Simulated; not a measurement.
# MnHg (Pm-3m): convergence test of the plane-wave cutoff from a Python script

How high a cutoff does MnHg (Pm-3m) need? A script is to give a convergence test of the plane-wave cutoff; the system is MnHg (Pm-3m).

Program: an electronic-structure code through its Python package. Level of theory: DFT r2SCAN, plane waves, PAW. These are calculated values, not measurements.

## 1. The structure

The structure is cubic, space group Pm-3m (No. 221). The conventional cell has a = 3.315 Å, b = 3.315 Å, c = 3.315 Å, α = 90.00°, β = 90.00°, γ = 90.00°. Mn (site symmetry m-3m) has 8 Hg at 2.87 Å as nearest neighbours. Hg (site symmetry m-3m) has 8 Mn at 2.87 Å as nearest neighbours.

The script holds or builds the structure itself.

## 2. The script

Input file ecut.py:

```python
"""Cutoff test for MnHg."""

import dft as az
from tabulate import tabulate

cell = (
    az.Lattice.cubic(3.315)
    .space_group(221)
    .atom("Mn", (0.5, 0.5, 0.5))
    .atom("Hg", (0.0, 0.0, 0.0))
    .moments(Mn=4)
)

base = (
    cell.calculation()
    .spin(az.SpinTreatment.COLLINEAR)
    .functional("r2SCAN")
    .kpoints(spacing=0.29)
    .occupations("methfessel_paxton", width=0.05)
    .forces()
    .stress()
)

rows = []
for value in [250, 300, 350, 400]:
    rep = base.basis(value).run(threads=1).report
    rows.append((value, rep["free_energy_ev"] / len(rep["lattice"]["sites"]), rep["n_iterations"], sum(rep["stress_gpa"][i][i] for i in range(3)) / 3, max(abs(f) for row in rep["forces_ev_ang"] for f in row), rep["magnetization_mub"], rep["n_pw"]))

print(tabulate(rows, headers=["cutoff (eV)", "F/atom (eV)", "iterations", "P (GPa)", "max force (eV/A)", "moment (muB)", "plane waves"], floatfmt=".4f", tablefmt="plain"))

# the last row is the reference
for row in rows[:-1]:
    shift = 1000 * (row[1] - rows[-1][1])
    print(f"{row[0]}: {shift:+.2f} meV/atom" + ("  (within 2 meV)" if abs(shift) < 2 else ""))
```

## 3. The input behind the calls

The engine receives this input (first run):

```yaml
crystal:
  lattice:
    bravais: cubic
    a: 3.315
  space_group: 221
  atoms:
    - { symbol: Mn, position: [0.5, 0.5, 0.5] }
    - { symbol: Hg, position: [0.0, 0.0, 0.0] }
basis:
  ecutwfc: 250.0
kpoints:
  mp_grid:
    kspacing: 0.29
hamiltonian:
  xc: r2scan
magnetization:
  spin_polarized: true
  per_species:
    Mn: 4.0
scf:
  occupations:
    method: methfessel_paxton
    width: 0.05
output:
  forces: true
  stress: true
```

## 4. Running it

Command:

```bash
$ python ecut.py
```

Log:

```text
DeckWarning: basis.ecutwfc = 250 eV is below the records' recommended 500 eV, and the density's cutoff is lower with it unless basis.ecutrho_ratio is high enough to keep the records' density cutoff: compare with a run at a higher cutoff
DeckWarning: basis.ecutwfc = 300 eV is below the records' recommended 500 eV, and the density's cutoff is lower with it unless basis.ecutrho_ratio is high enough to keep the records' density cutoff: compare with a run at a higher cutoff
DeckWarning: basis.ecutwfc = 350 eV is below the records' recommended 500 eV, and the density's cutoff is lower with it unless basis.ecutrho_ratio is high enough to keep the records' density cutoff: compare with a run at a higher cutoff
DeckWarning: basis.ecutwfc = 400 eV is below the records' recommended 500 eV, and the density's cutoff is lower with it unless basis.ecutrho_ratio is high enough to keep the records' density cutoff: compare with a run at a higher cutoff
  cutoff (eV)    F/atom (eV)    iterations    P (GPa)    max force (eV/A)    moment (muB)    plane waves
          250     -8864.4928            14     1.1521              0.0000          3.9432            341
          300     -8865.6985            14    -0.7188              0.0000          3.9397            437
          350     -8865.8267            14    -0.8059              0.0000          3.9412            515
          400     -8865.8338            16    -0.8284              0.0000          3.9415            691
250: +1341.01 meV/atom
300: +135.31 meV/atom
350: +7.15 meV/atom
```

(Warnings from the package without file and line.)

Run time: 14 s. Hardware: 1 thread, shared host.

## 5. What changed from run to run

The engine's inputs for the other runs:

Run 2, against run 1:

```diff
@@ -10 +10 @@
-  ecutwfc: 250.0
+  ecutwfc: 300.0
```

Run 3, against run 1:

```diff
@@ -10 +10 @@
-  ecutwfc: 250.0
+  ecutwfc: 350.0
```

Run 4, against run 1:

```diff
@@ -10 +10 @@
-  ecutwfc: 250.0
+  ecutwfc: 400.0
```

Lines on the test bed's own set-up are left out of the output.

## 6. The engine's runs

One row for each of the 4 runs:

```
run  cutoff (eV)  energy from run 4 (meV/atom)  pressure (GPa)  moment (μB/cell)  SCF cycles  CPU time (s)
  1          250                       1341.01            1.15              3.94          14           2.2
  2          300                        135.31           -0.72              3.94          14           2.9
  3          350                          7.15           -0.81              3.94          14           3.3
  4          400                          0.00           -0.83              3.94          16           4.1
```

Energies are free energies F = E - TS of the smeared occupations. 

## 7. Summary of results

```
                              quantity           value
                         runs compared               4
       last run but one, from the last  +7.15 meV/atom
within 5 meV/atom of the last run from  no earlier run
```

In words: Runs 1, 2, 3, 4: each has a cutoff under the recommended one, so what rests on them isn't a property of the system. The last two runs still differ by 7.1 meV/atom, so the sweep hasn't reached convergence. The energy falls with every larger basis, as the variational principle has it. The mesh is modest for a metal, so energies can be off by several to tens of meV an atom and pressures by half a GPa or more; differences at equal mesh fare better. The overall sign of a collinear moment is arbitrary, and semilocal functionals can give small moments to compounds that are paramagnetic. Forces vanish by symmetry here and test nothing. Pressure is positive in compression. Spin-orbit coupling, which matters for elements this heavy, is left out. r2SCAN tends to overestimate the moments of itinerant magnets. Shifts are counted from the last row, which is itself no proven limit.
